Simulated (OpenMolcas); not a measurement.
# Mn³⁺ among point charges: CASSCF and CASPT2 levels and susceptibility, part 2 of 2

How does a field of 5 point charges split the states of Mn³⁺, and what χT follows?

OpenMolcas 26.06; ANO-RCC-VDZP, DKH2, active space 4 electrons in 5 orbitals (3d), orbitals: per spin and parity. Surroundings: 5 point charges of -0.75 e arranged as a square pyramid (C4v), 2.04 Å from the ion, with the axial distance 2.387 Å. Earlier steps stand in the parts before.

### 7 CASPT2: IPEA 0.25, imaginary shift 0.1 (closed shells correlated: 3s 3p)

a.inp

```
>>> COPY JOB001 $Project.JobIph
&CASPT2
Multistate=5 1 2 3 4 5
NoMult
Frozen=5
IPEA=0.25
Imaginary=0.1
MaxIter=60
WThr=0.0 0.3 0.05
PrWF=0.5
NoMix
>>> COPY JOB002 $Project.JobIph
&CASPT2
Multistate=45 1 2 3 4 5 6 7 8 9 10 11 12 13 14 15 16 17 18 19 20 21 22
23 24 25 26 27 28 29 30 31 32 33 34 35 36 37 38 39 40 41 42 43 44 45
NoMult
Frozen=5
IPEA=0.25
Imaginary=0.1
MaxIter=60
WThr=0.0 0.3 0.05
PrWF=0.5
NoMix
>>> COPY JOB003 $Project.JobIph
&CASPT2
Multistate=50 1 2 3 4 5 6 7 8 9 10 11 12 13 14 15 16 17 18 19 20 21 22
23 24 25 26 27 28 29 30 31 32 33 34 35 36 37 38 39 40 41 42 43 44 45 46
47 48 49 50
NoMult
Frozen=5
IPEA=0.25
Imaginary=0.1
MaxIter=60
WThr=0.0 0.3 0.05
PrWF=0.5
NoMix
```

Started as:

```
> OMP_NUM_THREADS=1 MOLCAS_MEM=1689 MOLCAS_PROJECT=a pymolcas a.inp > a.log
```

Standard output:

```text
Orbital specifications:
      -----------------------

      Symmetry species                           1
                                                 a
      Frozen orbitals                            5
      Inactive orbitals                          4
      Active orbitals                            5
      Secondary orbitals                        20
      Deleted orbitals                           0
      Number of basis functions                 34
Type of calculation                        SS-CASPT2
      Fock operator                              state-specific
      IPEA shift                                 0.25
      Real shift                                 0.00
      Imaginary shift                            0.10
      The input orbitals will be transformed to quasi-canonical
Reference energy:       -1158.2478518287
      E2 (Non-variational):      -0.2593766160
      Shift correction:          -0.0000717799
      E2 (Variational):          -0.2594483959
      Total energy:           -1158.5073002246
      Residual norm:              0.0000004708
      Reference weight:           0.96137
      Contributions to the CASPT2 correlation energy
      Active & Virtual Only:         -0.0318340510
      One Inactive Excited:          -0.1266392428
      Two Inactive Excited:          -0.1009033223
Reference energy:       -1158.2424359373
      E2 (Non-variational):      -0.2587299240
      Shift correction:          -0.0000704606
      E2 (Variational):          -0.2588003846
      Total energy:           -1158.5012363219
      Residual norm:              0.0000004929
      Reference weight:           0.96162
      Contributions to the CASPT2 correlation energy
      Active & Virtual Only:         -0.0314679017
      One Inactive Excited:          -0.1264793407
      Two Inactive Excited:          -0.1007826817
::    CASPT2 Root  1     Total energy:  -1158.50730022
::    CASPT2 Root  2     Total energy:  -1158.50123632
::    CASPT2 Root  3     Total energy:  -1158.49228104
::    CASPT2 Root  4     Total energy:  -1158.49228104
::    CASPT2 Root  5     Total energy:  -1158.49171904
Orbital specifications:
      -----------------------

      Symmetry species                           1
                                                 a
      Frozen orbitals                            5
      Inactive orbitals                          4
      Active orbitals                            5
      Secondary orbitals                        20
      Deleted orbitals                           0
      Number of basis functions                 34
Type of calculation                        SS-CASPT2
      Fock operator                              state-specific
      IPEA shift                                 0.25
      Real shift                                 0.00
      Imaginary shift                            0.10
      The input orbitals will be transformed to quasi-canonical
Reference energy:       -1158.1371966752
      E2 (Non-variational):      -0.2638198094
      Shift correction:          -0.0000805004
      E2 (Variational):          -0.2639003099
      Total energy:           -1158.4010969851
      Residual norm:              0.0000002865
      Reference weight:           0.95972
      Contributions to the CASPT2 correlation energy
      Active & Virtual Only:         -0.0318364906
      One Inactive Excited:          -0.1356330919
      Two Inactive Excited:          -0.0963502269
Reference energy:       -1158.1370508388
      E2 (Non-variational):      -0.2638193778
      Shift correction:          -0.0000809518
      E2 (Variational):          -0.2639003296
      Total energy:           -1158.4009511684
      Residual norm:              0.0000002402
      Reference weight:           0.95970
      Contributions to the CASPT2 correlation energy
      Active & Virtual Only:         -0.0320968666
      One Inactive Excited:          -0.1353415702
      Two Inactive Excited:          -0.0963809411
::    CASPT2 Root  1     Total energy:  -1158.40109699
::    CASPT2 Root  2     Total energy:  -1158.40095117
::    CASPT2 Root  3     Total energy:  -1158.40095117
::    CASPT2 Root  4     Total energy:  -1158.40020004
::    CASPT2 Root  5     Total energy:  -1158.39768035
::    CASPT2 Root  6     Total energy:  -1158.39623296
::    CASPT2 Root  7     Total energy:  -1158.39623296
::    CASPT2 Root  8     Total energy:  -1158.39581828
::    CASPT2 Root  9     Total energy:  -1158.39516444
::    CASPT2 Root 10     Total energy:  -1158.39174898
::    CASPT2 Root 11     Total energy:  -1158.39174898
::    CASPT2 Root 12     Total energy:  -1158.39691341
::    CASPT2 Root 13     Total energy:  -1158.39691341
::    CASPT2 Root 14     Total energy:  -1158.39776937
::    CASPT2 Root 15     Total energy:  -1158.39148599
::    CASPT2 Root 16     Total energy:  -1158.39092935
::    CASPT2 Root 17     Total energy:  -1158.39141465
::    CASPT2 Root 18     Total energy:  -1158.39141466
::    CASPT2 Root 19     Total energy:  -1158.38634986
::    CASPT2 Root 20     Total energy:  -1158.38481697
::    CASPT2 Root 21     Total energy:  -1158.38481698
::    CASPT2 Root 22     Total energy:  -1158.37794944
::    CASPT2 Root 23     Total energy:  -1158.37716080
::    CASPT2 Root 24     Total energy:  -1158.37716080
::    CASPT2 Root 25     Total energy:  -1158.37611438
::    CASPT2 Root 26     Total energy:  -1158.37481789
::    CASPT2 Root 27     Total energy:  -1158.37298222
::    CASPT2 Root 28     Total energy:  -1158.37085070
::    CASPT2 Root 29     Total energy:  -1158.37020888
::    CASPT2 Root 30     Total energy:  -1158.37020887
Orbital specifications:
      -----------------------

      Symmetry species                           1
                                                 a
      Frozen orbitals                            5
      Inactive orbitals                          4
      Active orbitals                            5
      Secondary orbitals                        20
      Deleted orbitals                           0
      Number of basis functions                 34
Type of calculation                        SS-CASPT2
      Fock operator                              state-specific
      IPEA shift                                 0.25
      Real shift                                 0.00
      Imaginary shift                            0.10
      The input orbitals will be transformed to quasi-canonical
Reference energy:       -1158.0864419797
      E2 (Non-variational):      -0.2653615488
      Shift correction:          -0.0000828316
      E2 (Variational):          -0.2654443804
      Total energy:           -1158.3518863601
      Residual norm:              0.0000007828
      Reference weight:           0.95928
      Contributions to the CASPT2 correlation energy
      Active & Virtual Only:         -0.0311431102
      One Inactive Excited:          -0.1412585881
      Two Inactive Excited:          -0.0929598505
Reference energy:       -1158.0861868145
      E2 (Non-variational):      -0.2654676668
      Shift correction:          -0.0000819792
      E2 (Variational):          -0.2655496460
      Total energy:           -1158.3517364605
      Residual norm:              0.0000007335
      Reference weight:           0.95936
      Contributions to the CASPT2 correlation energy
      Active & Virtual Only:         -0.0311240714
      One Inactive Excited:          -0.1411543655
      Two Inactive Excited:          -0.0931892298
::    CASPT2 Root  1     Total energy:  -1158.35188636
::    CASPT2 Root  2     Total energy:  -1158.35173646
::    CASPT2 Root  3     Total energy:  -1158.35173646
::    CASPT2 Root  4     Total energy:  -1158.35173240
::    CASPT2 Root  5     Total energy:  -1158.34566524
::    CASPT2 Root  6     Total energy:  -1158.34723228
::    CASPT2 Root  7     Total energy:  -1158.34723228
::    CASPT2 Root  8     Total energy:  -1158.34880637
::    CASPT2 Root  9     Total energy:  -1158.34717162
::    CASPT2 Root 10     Total energy:  -1158.34485154
::    CASPT2 Root 11     Total energy:  -1158.34474826
::    CASPT2 Root 12     Total energy:  -1158.34474824
::    CASPT2 Root 13     Total energy:  -1158.33903830
::    CASPT2 Root 14     Total energy:  -1158.34836942
::    CASPT2 Root 15     Total energy:  -1158.34836942
::    CASPT2 Root 16     Total energy:  -1158.34673054
::    CASPT2 Root 17     Total energy:  -1158.34444665
::    CASPT2 Root 18     Total energy:  -1158.34036356
::    CASPT2 Root 19     Total energy:  -1158.34290319
::    CASPT2 Root 20     Total energy:  -1158.34116182
::    CASPT2 Root 21     Total energy:  -1158.34116183
::    CASPT2 Root 22     Total energy:  -1158.34005315
::    CASPT2 Root 23     Total energy:  -1158.33659571
::    CASPT2 Root 24     Total energy:  -1158.31430569
::    CASPT2 Root 25     Total energy:  -1158.30776839
::    CASPT2 Root 26     Total energy:  -1158.30776840
::    CASPT2 Root 27     Total energy:  -1158.30994522
::    CASPT2 Root 28     Total energy:  -1158.30449845
::    CASPT2 Root 29     Total energy:  -1158.28791990
::    CASPT2 Root 30     Total energy:  -1158.28478750
```

Time for this run: 7.1 s (1 thread of Arm Neoverse V2, shared host).

SS-CASPT2: lowest energy less the reference's lowest, -0.2594 hartree; reference weights 0.947 to 0.962.

States without spin-orbit coupling:

| state | degeneracy | E (cm-1) | free-ion L (%) |
| --- | --- | --- | --- |
| quintet | 1 | 0 | D (100) |
| quintet | 1 | 1331 | D (100) |
| quintet | 2 | 3296 | D (100) |
| quintet | 1 | 3420 | D (100) |
| triplet | 1 | 23309 | H (94) |
| triplet | 2 | 23341 | H (93) |
| triplet | 1 | 23506 | H (92) |
| triplet | 1 | 24039 | P (93) |
| triplet | 1 | 24059 | H (94) |
| triplet | 2 | 24227 | P (56) |
| triplet | 2 | 24376 | H (96) |
| triplet | 1 | 24467 | H (98) |
| triplet | 1 | 24611 | H (95) |
| triplet | 2 | 25361 | H (91) |
| triplet | 1 | 25418 | F (96) |
| triplet | 2 | 25434 | F (90) |
| triplet | 1 | 25540 | F (93) |
| triplet | 1 | 26546 | F (87) |
| triplet | 2 | 26882 | F (61) |
| triplet | 1 | 28389 | G (94) |
| triplet | 2 | 28562 | G (94) |
| triplet | 1 | 28792 | G (94) |
| triplet | 1 | 29077 | G (97) |
| triplet | 1 | 29479 | G (82) |

With spin-orbit coupling:

| E (cm-1) | Degeneracy | 2S+1 | g |
| --- | --- | --- | --- |
| 0 | 1 | 5 |  |
| 0 | 1 | 5 |  |
| 79 | 2 | 5 | 0.00 0.00 2.84 |
| 110 | 1 | 5 |  |
| 1430 | 1 | 5 |  |
| 1460 | 2 | 5 | 0.00 0.00 5.15 |
| 1550 | 1 | 5 |  |
| 1550 | 1 | 5 |  |
| 3010 | 1 | 5 |  |
| 3030 | 2 | 5 | 0.00 0.00 4.67 |
| 3300 | 1 | 5 |  |
| 3310 | 1 | 5 |  |
| 3330 | 2 | 5 | 0.00 0.00 3.75 |
| 3340 | 1 | 5 |  |
| 3630 | 2 | 5 | 0.00 0.00 9.99 |
| 3770 | 1 | 5 |  |
| 3770 | 1 | 5 |  |
| 3830 | 2 | 5 | 0.00 0.00 3.56 |
| 3850 | 1 | 5 |  |
| 23230 | 1 | 3 |  |
| 23250 | 1 | 3 |  |
| 23270 | 2 | 3 | 0.00 0.00 1.88 |
| 23370 | 1 | 3 |  |
| 23440 | 1 | 3 |  |

Powder χT (cm³ K/mol): 1.13 at 2 K, 1.19 at 5 K, 1.27 at 10 K, 1.44 at 20 K, 1.85 at 50 K, 2.17 at 100 K, 2.30 at 150 K, 2.38 at 200 K, 2.43 at 250 K, 2.48 at 300 K.

### 8 The methods side by side

A. CASSCF
B. SS-CASPT2, IPEA 0.25, imaginary shift 0.1 (closed shells correlated: 3s 3p)

| method | ground state | first state of that spin (cm-1) | first gap with spin-orbit (cm-1) | χT at 300 K |
| --- | --- | --- | --- | --- |
| A | quintet | quintet 1189 | 0.3 | 2.43 |
| B | quintet | quintet 1331 | 0.3 | 2.48 |

### 9 Results

The summary covers parts 1 to 2.

| quantity | value |
| --- | --- |
| method | SS-CASPT2, IPEA 0.25, imaginary shift 0.1 (closed shells correlated: 3s 3p) |
| spin-free ground state | quintet, 1-fold in its orbital part |
| first state of the same spin within the active space | quintet at 1330 cm⁻¹ |
| lowest level | 1-fold |
| next level | 0.3 cm⁻¹ |
| χT at 300 K | 2.48 cm³ K/mol |
| effective moment at 300 K | 4.45 μB |

Cost by method:

| method | time of its own steps | time with the reference |
| --- | --- | --- |
| A. CASSCF | 20 s | 20 s |
| B. SS-CASPT2, IPEA 0.25, imaginary shift 0.1, +3s 3p | 7.1 s | 27 s |

Times are of one thread on a shared host.

In words: The spin-free ground state (quintet) comes to 100 % from free-ion D terms and keeps the highest spin of the shell. χT at 300 K is 2.48, against 3.01 cm³ K/mol for the spin alone, so spin-orbit coupling lowers it. An active space of the d shell alone favours high spin; real ions in strong fields can be low spin. The field of point charges can differ much from that of real complexes. With metal d orbitals alone active, the gaps between spin states are rough; where two lie within a few thousand cm-1, their order is open. Point charges carry no covalency, so the field is a model and not that of real ligands.
